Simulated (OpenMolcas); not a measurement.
# Ag⁵⁺ among point charges: CASSCF and CASPT2 levels and susceptibility

Aim: the splitting of the states of Ag⁵⁺ in the field of 6 point charges, its lowest levels with spin-orbit coupling and its magnetic susceptibility.

The numbers are computed with OpenMolcas 26.06 (state-averaged CASSCF and CASPT2, spin-orbit coupling by RASSI with atomic mean-field integrals), except any that are marked as measured or tabulated.

### 1 The system

| Property | Result |
| --- | --- |
| Species | Ag⁵⁺ (silver, Z = 47, 42 electrons) |
| Basis | ANO-RCC-VDZP [6s5p3d1f], 43 functions |
| Scalar Hamiltonian | DKH2, point nucleus |
| Inactive shells | 1s 2s 2p 3s 3p 3d 4s 4p |
| Active space | 6 electrons in 5 orbitals (4d) |
| Some configurations of this space | 4d6 |
| Orbitals | optimised for each spin and parity, averaged over all roots |

Outer shells as boxes (Hund's rule):

4d6
```
4d [↑↓][↑ ][↑ ][↑ ][↑ ]
```

The ion sits among 6 point charges of -1.7 e arranged as a tetragonal octahedron (D4h), 1.93 Å from the ion, with the axial distance 2.316 Å.

The work runs as a chain of OpenMolcas steps in one folder; each step below is one input file. Labels, J, g values, rates, χT and fits are worked out afterwards by a script from the matrices that RASSI stores. The input lists half of the charges; inversion (Group=XYZ) makes the rest.

### 2 GATEWAY and SEWARD: basis and integrals

Contents of a.inp:

```
&GATEWAY
Coord
1

Ag 0.0 0.0 0.0
Basis=ANO-RCC-VDZP
Group=XYZ
NoMove
AngMom=0.0 0.0 0.0
AMFI
XField
3 Angstrom 0
1.930000 0.000000 0.000000 -1.700000
0.000000 1.930000 0.000000 -1.700000
0.000000 0.000000 2.316000 -1.700000
&SEWARD
```

Started as:

```bash
$ OMP_NUM_THREADS=1 MOLCAS_MEM=1689 MOLCAS_PROJECT=a pymolcas a.inp > a.log
```

The log of the run:

```text
Basis set label: AG.ANO-RCC...6S5P3D1F.

      Electronic valence basis set:
      ------------------
      Associated Effective Charge  47.000000 au
      Associated Actual Charge     47.000000 au
      Nuclear Model: Point charge

      Shell  nPrim  nBasis  Cartesian Spherical Contaminant
         s      21       6        X
         p      18       5        X
         d      13       3                 X
         f       6       1                 X
                  Relativistic Douglas-Kroll-Hess integrals:
                    - DKH order of Hamiltonian: 2
                    - DKH order of Properties : 0
                  Atomic mean-field integrals
```

### 3 Reference wave functions, quintets of even parity, 5 roots

Contents of a.inp:

```
&RASSCF
FileOrb=start.orb
Symmetry=1
Spin=5
nActEl=6 0 0
Inactive=9 9
Ras2=5 0
CIRoot=5 5 1
SDav=5
CIMx=300
Iter=120 100
PrWF=0.3
OrbListing=Nothing
MaxOrb=0
>>> COPY $Project.JobIph JOB001
```

Started as:

```bash
$ OMP_NUM_THREADS=1 MOLCAS_MEM=1689 MOLCAS_PROJECT=a pymolcas a.inp > a.log
```

start.orb holds the contracted functions of the basis, ordered by shell, or the orbitals of the step before.

The log of the run, cut to the lines that bear on the results:

```text
[...]
      Number of active orbitals                  5
[...]
      Spin quantum number                      2.0
[...]
      Active orbitals                            5   0
[...]
      Number of CSFs                             5
      Number of root(s) required                 5
[...]
      Convergence after  7 iterations
[...]
      Natural orbitals and occupation numbers for root  1
      sym 1:   1.000000   2.000000   1.000000   1.000000   1.000000
      Natural orbitals and occupation numbers for root  2
      sym 1:   1.000000   1.000000   2.000000   1.000000   1.000000
      Natural orbitals and occupation numbers for root  3
      sym 1:   2.000000   1.000000   1.000000   1.000000   1.000000
::    RASSCF root number  1 Total energy:  -5318.68325543
::    RASSCF root number  2 Total energy:  -5318.68325543
::    RASSCF root number  3 Total energy:  -5318.67530804
::    RASSCF root number  4 Total energy:  -5318.66692312
::    RASSCF root number  5 Total energy:  -5318.64515142
```

### 4 Reference wave functions, triplets of even parity, 45 roots

Contents of a.inp:

```
&RASSCF
FileOrb=start.orb
Symmetry=1
Spin=3
nActEl=6 0 0
Inactive=9 9
Ras2=5 0
CIRoot=45 45 1
SDav=45
CIMx=300
Iter=120 100
PrWF=0.3
OrbListing=Nothing
MaxOrb=0
>>> COPY $Project.JobIph JOB002
```

The log of the run, cut to the lines that bear on the results:

```text
[...]
      Number of active orbitals                  5
[...]
      Spin quantum number                      1.0
[...]
      Active orbitals                            5   0
[...]
      Number of CSFs                            45
      Number of root(s) required                45
[...]
      Convergence after  7 iterations
[...]
      Natural orbitals and occupation numbers for root  1
      sym 1:   1.767532   1.825345   1.138057   1.066070   0.202996
      Natural orbitals and occupation numbers for root  2
      sym 1:   1.066070   1.138057   1.825345   1.767532   0.202996
      Natural orbitals and occupation numbers for root  3
      sym 1:   1.014021   1.670386   1.670386   1.255209   0.389999
::    RASSCF root number  1 Total energy:  -5318.58813656
::    RASSCF root number  2 Total energy:  -5318.58813656
::    RASSCF root number  3 Total energy:  -5318.58300087
[...]
::    RASSCF root number 27 Total energy:  -5318.52982374
::    RASSCF root number 28 Total energy:  -5318.52849247
::    RASSCF root number 29 Total energy:  -5318.52623109
::    RASSCF root number 30 Total energy:  -5318.52623109
```

### 5 CASSCF: singlets of even parity, 50 roots

Contents of a.inp:

```
&RASSCF
FileOrb=start.orb
Symmetry=1
Spin=1
nActEl=6 0 0
Inactive=9 9
Ras2=5 0
CIRoot=50 50 1
SDav=50
CIMx=300
Iter=120 100
PrWF=0.3
OrbListing=Nothing
MaxOrb=0
>>> COPY $Project.JobIph JOB003
```

The log of the run, cut to the lines that bear on the results:

```text
[...]
      Number of active orbitals                  5
[...]
      Spin quantum number                      0.0
[...]
      Active orbitals                            5   0
[...]
      Number of CSFs                            50
      Number of root(s) required                50
[...]
      Convergence after  7 iterations
[...]
      Natural orbitals and occupation numbers for root  1
      sym 1:   0.228679   1.885211   1.885211   1.876045   0.124854
      Natural orbitals and occupation numbers for root  2
      sym 1:   0.242674   1.131176   1.847888   0.936881   1.841381
      Natural orbitals and occupation numbers for root  3
      sym 1:   0.242674   1.847888   1.131176   1.841381   0.936881
::    RASSCF root number  1 Total energy:  -5318.54478570
::    RASSCF root number  2 Total energy:  -5318.53751619
::    RASSCF root number  3 Total energy:  -5318.53751619
[...]
::    RASSCF root number 27 Total energy:  -5318.46924543
::    RASSCF root number 28 Total energy:  -5318.45333771
::    RASSCF root number 29 Total energy:  -5318.45333771
::    RASSCF root number 30 Total energy:  -5318.44911525
```

### 6 RASSI: spin-orbit coupling between the states

Contents of a.inp:

```
&RASSI
NrOfJobIphs=3 5 45 50
1 2 3 4 5
1 2 3 4 5 6 7 8 9 10 11 12 13 14 15 16 17 18 19 20 21 22 23 24 25 26 27
28 29 30 31 32 33 34 35 36 37 38 39 40 41 42 43 44 45
1 2 3 4 5 6 7 8 9 10 11 12 13 14 15 16 17 18 19 20 21 22 23 24 25 26 27
28 29 30 31 32 33 34 35 36 37 38 39 40 41 42 43 44 45 46 47 48 49 50
IphNames
JOB001
JOB002
JOB003
EJob
SpinOrbit
DIPRint=1.0
SOCoupling=1000.0
Subsets=2
Property=9
'ANGMOM' 1 'ANGMOM' 2 'ANGMOM' 3 'MLTPL  1' 1 'MLTPL  1' 2 'MLTPL  1' 3
'AMFI' 1 'AMFI' 2 'AMFI' 3
SOProperty=3
'ANGMOM' 1 'ANGMOM' 2 'ANGMOM' 3
```

The log of the run:

```text
SPIN-FREE ENERGIES:
  (Shifted by EMIN (a.u.) =      -5318.6832554251)

 SF State       Relative EMIN(au)   Rel lowest level(eV)    D:o, cm**(-1)      L_eff

     1             0.0000000000        0.0000000000              0.0000         2.0
     2             0.0000000000        0.0000000000              0.0000         2.0
     3             0.0079473895        0.2162594842           1744.2504         2.0
     4             0.0163323038        0.4444246283           3584.5264         2.0
     5             0.0381040047        1.0368627886           8362.8624         2.0
     6             0.0951188665        2.5883162147          20876.1782         4.3
     7             0.0951188665        2.5883162147          20876.1782         4.3
     8             0.1002545530        2.7280653652          22003.3311         4.4
     9             0.1040230778        2.8306121494          22830.4267         4.6
    10             0.1057250834        2.8769260807          23203.9737         4.2
    11             0.1072904994        2.9195232198          23547.5428         4.8
    12             0.1072904994        2.9195232198          23547.5428         4.8
    13             0.1107826852        3.0145504372          24313.9890         4.6
    14             0.1107826852        3.0145504372          24313.9890         4.6
    15             0.1143905593        3.1127256925          25105.8258         4.7
    16             0.1160536034        3.1579794262          25470.8218         4.9
    17             0.1228602443        3.3431975608          26964.7068         2.9
    18             0.1228602443        3.3431975608          26964.7068         2.9
    19             0.1250234575        3.4020615910          27439.4772         4.0
    20             0.1287589051        3.5037083002          28259.3132         2.6
    21             0.1293811014        3.5206391239          28395.8695         3.8
    22             0.1293811014        3.5206391239          28395.8695         3.8
    23             0.1304960719        3.5509790166          28640.5773         3.1
    24             0.1346251699        3.6633374967          29546.8095         2.9
    25             0.1346251699        3.6633374967          29546.8095         2.9
    51             0.1384697271        3.7679532269          30390.5923         5.1
    27             0.1398711778        3.8060886425          30698.1752         3.9
    26             0.1398711778        3.8060886425          30698.1752         3.9
    28             0.1399032645        3.8069617661          30705.2174         3.6
    29             0.1406031597        3.8260068869          30858.8267         4.0
    30             0.1431982980        3.8966241964          31428.3937         4.0
    52             0.1457392318        3.9657665276          31986.0642         5.4
    53             0.1457392318        3.9657665276          31986.0642         5.4
    31             0.1506328644        4.0989290547          33060.0924         3.9
    54             0.1521125148        4.1391923918          33384.8381         5.7
    32             0.1534316885        4.1750889391          33674.3633         4.1
    33             0.1547629528        4.2113144844          33966.5420         3.7
    55             0.1551105799        4.2207739015          34042.8374         5.3
    34             0.1570243394        4.2728499490          34462.8590         3.7
    35             0.1570243394        4.2728499490          34462.8590         3.7
Eigenvalues of complex Hamiltonian:
   -----------------------------------
  (Shifted by EMIN (a.u.) =      -5318.6832554251)

 SO State       Relative EMIN(au)   Rel lowest level(eV)    D:o, cm**(-1)     J-value

     1            -0.0111351996        0.0000000000              0.0000         3.4
     2            -0.0110106262        0.0033898158             27.3407         3.8
     3            -0.0110106262        0.0033898158             27.3407         3.8
     4            -0.0109029210        0.0063206234             50.9793         3.9
     5            -0.0106289269        0.0137763818            111.1140         3.3
     6            -0.0097335128        0.0381418416            307.6347         2.5
     7            -0.0097335128        0.0381418416            307.6347         2.5
     8            -0.0005213858        0.2888165862           2329.4629         2.9
     9             0.0006510275        0.3207195783           2586.7779         2.6
    10             0.0006510275        0.3207195783           2586.7779         2.6
    11             0.0074378519        0.5053984788           4076.3136         1.6
    12             0.0076912713        0.5122943702           4131.9328         2.0
    13             0.0078339930        0.5161780281           4163.2566         1.5
    14             0.0080164334        0.5211424839           4203.2976         1.8
    15             0.0113915813        0.6129849375           4944.0569         1.6
    16             0.0113915813        0.6129849375           4944.0569         1.6
    17             0.0125781230        0.6452723815           5204.4727         1.3
    18             0.0140364407        0.6849552276           5524.5365         1.5
    19             0.0140364407        0.6849552276           5524.5365         1.5
    20             0.0154121239        0.7223894749           5826.4640         1.8
    21             0.0358677247        1.2790147288          10315.9495         2.1
    22             0.0367203447        1.3022157005          10503.0779         1.9
    23             0.0367203447        1.3022157005          10503.0779         1.9
    24             0.0387232605        1.3567178163          10942.6672         1.3
    25             0.0388913387        1.3612914573          10979.5561         1.4
    26             0.0817580847        2.5277550380          20387.7193         3.4
    27             0.0832084475        2.5672214224          20706.0372         3.5
    28             0.0835240308        2.5758088803          20775.2997         3.8
    29             0.0835240308        2.5758088804          20775.2997         3.8
    30             0.0867998430        2.6649482723          21494.2574         2.1
    31             0.0932065073        2.8392824870          22900.3576         3.4
    32             0.0939637412        2.8598878736          23066.5513         3.5
    33             0.0939637412        2.8598878735          23066.5513         3.5
    34             0.0946606081        2.8788505879          23219.4959         4.3
    35             0.0953087219        2.8964866628          23361.7404         2.6
    36             0.0977186109        2.9620630817          23890.6499         3.9
    37             0.0986587832        2.9876464746          24096.9939         4.3
    38             0.0986587832        2.9876464745          24096.9939         4.3
    39             0.0987371306        2.9897784163          24114.1892         4.2
    40             0.1004171190        3.0354932278          24482.9040         4.4
    41             0.1004171190        3.0354932278          24482.9040         4.4
Weights of the five most important spin-orbit-free states for each spin-orbit state.

 SO State  Total energy (au)           Spin-free states, spin, and weights
 -------------------------------------------------------------------------------------------------------
    1        -0.011135       2 2.0  0.3856    1 2.0  0.3856    3 2.0  0.1421    4 2.0  0.0594   23 1.0  0.0094
    2        -0.011011       2 2.0  0.5735    3 2.0  0.2810    1 2.0  0.0893    4 2.0  0.0247   10 1.0  0.0049
    3        -0.011011       1 2.0  0.5735    3 2.0  0.2810    2 2.0  0.0893    4 2.0  0.0247   10 1.0  0.0049
    4        -0.010903       3 2.0  0.3586    1 2.0  0.3000    2 2.0  0.3000    4 2.0  0.0092   10 1.0  0.0092
    5        -0.010629       2 2.0  0.3976    1 2.0  0.3976    3 2.0  0.1537    5 2.0  0.0193   19 1.0  0.0054
    6        -0.009734       1 2.0  0.5086    2 2.0  0.4056    4 2.0  0.0341    5 2.0  0.0170    3 2.0  0.0111
    7        -0.009734       2 2.0  0.5086    1 2.0  0.4056    4 2.0  0.0341    5 2.0  0.0170    3 2.0  0.0111
    8        -0.000521       2 2.0  0.4713    1 2.0  0.4713    4 2.0  0.0413   39 1.0  0.0024    6 1.0  0.0018
    9         0.000651       2 2.0  0.4570    1 2.0  0.4407    3 2.0  0.0704    4 2.0  0.0115   10 1.0  0.0031
   10         0.000651       1 2.0  0.4570    2 2.0  0.4407    3 2.0  0.0704    4 2.0  0.0115   10 1.0  0.0031
   11         0.007438       4 2.0  0.7947    5 2.0  0.1329    3 2.0  0.0332   18 1.0  0.0061   17 1.0  0.0061
   12         0.007691       3 2.0  0.8200    4 2.0  0.0566    2 2.0  0.0515    1 2.0  0.0515   18 1.0  0.0024
```

These steps: 19 s of run time, 1 thread of Intel Xeon Gold 6455B (Sapphire Rapids), shared host.

Spin-free states, with their symmetry labels:

| state | degeneracy | E (cm-1) | free-ion L (%) |
| --- | --- | --- | --- |
| 5E | 2 | 0 | D (100) |
| 5A1 | 1 | 1744 | D (100) |
| 5B2 | 1 | 3585 | D (100) |
| 5B1 | 1 | 8363 | D (100) |
| 3E | 2 | 20876 | H (67) |
| 3B2 | 1 | 22003 | H (57) |
| 3A2 | 1 | 22830 | H (80) |
| 3A2 | 1 | 23204 | H (53) |
| 3E | 2 | 23548 | H (85) |
| 3E | 2 | 24314 | H (71) |
| 3B1 | 1 | 25106 | H (68) |
| 3A1 | 1 | 25471 | H (93) |
| 3E | 2 | 26965 | P (43) |
| 3B2 | 1 | 27439 | H (39) |
| 3A2 | 1 | 28259 | P (68) |
| 3E | 2 | 28396 | G (35) |
| 3B1 | 1 | 28641 | F (78) |
| 3E | 2 | 29547 | F (58) |
| 1A1 | 1 | 30391 | I (54) |
| 3E | 2 | 30698 | G (62) |
| 3B2 | 1 | 30705 | G (50) |
| 3A1 | 1 | 30859 | G (99) |
| 3A2 | 1 | 31428 | F (54) |
| 1E | 2 | 31986 | I (69) |

With spin-orbit coupling:

| E (cm-1) | Degeneracy | Label | 2S+1 | g |
| --- | --- | --- | --- | --- |
| 0.0 | 1 | B2 | 5 |  |
| 27.3 | 2 | E | 5 | 0.00 0.00 2.49 |
| 51.0 | 1 | A1 | 5 |  |
| 111.1 | 1 | B1 | 5 |  |
| 307.6 | 2 | E | 5 | 0.00 0.00 9.41 |
| 2329 | 1 | A2 | 5 |  |
| 2587 | 2 | E | 5 | 0.00 0.00 4.79 |
| 4076 | 1 | A1 | 5 |  |
| 4132 | 1 | B2 | 5 |  |
| 4163 | 1 | A2 | 5 |  |
| 4203 | 1 | B1 | 5 |  |
| 4944 | 2 | E | 5 | 0.00 0.00 2.61 |
| 5204 | 1 | A1 | 5 |  |
| 5525 | 2 | E | 5 | 0.00 0.00 4.26 |
| 5826 | 1 | B2 | 5 |  |
| 10316 | 1 | B1 | 5 |  |
| 10503 | 2 | E | 5 | 0.00 0.00 2.16 |
| 10943 | 1 | A1 | 5 |  |
| 10980 | 1 | A2 | 5 |  |
| 20388 | 1 | B1 | 3 |  |
| 20706 | 1 | A1 | 3 |  |
| 20775 | 2 | E | 3 | 0.00 0.00 1.02 |
| 21494 | 1 | B2 | 3 |  |
| 22900 | 1 | B1 | 3 |  |

The table of states holds 24 of 76 computed; the rest, higher up, is left out. Principal g values are given for doublets only; a zero marks a field direction without first-order Zeeman splitting.

Powder χT (cm³ K/mol): 0.35 at 2 K, 0.89 at 5 K, 1.74 at 10 K, 3.01 at 20 K, 4.32 at 50 K, 4.80 at 100 K, 4.96 at 150 K, 5.03 at 200 K, 5.07 at 250 K, 5.10 at 300 K.

Orbitals of the lowest block (energies include the constant potential of the surroundings):

| shell | space | energy (hartree) | mean occupation | ⟨r²⟩ (bohr²) |
| --- | --- | --- | --- | --- |
| 1s | inactive | -942.1702 | 2.000 | 0.00127 |
| 2s | inactive | -142.0815 | 2.000 | 0.0213 |
| 2p | inactive | -127.3055 | 6.000 | 0.0169 |
| 3s | inactive | -27.5725 | 2.000 | 0.154 |
| 3p | inactive | -22.5815 | 6.000 | 0.155 |
| 3d | inactive | -14.6831 | 10.000 | 0.141 |
| 4s | inactive | -4.3645 | 2.000 | 0.940 |
| 4p | inactive | -2.7776 | 6.000 | 1.07 |
| 4d | RAS2 |  | 6.000 | 1.58 |

(Part 1 of 2 ends here.)
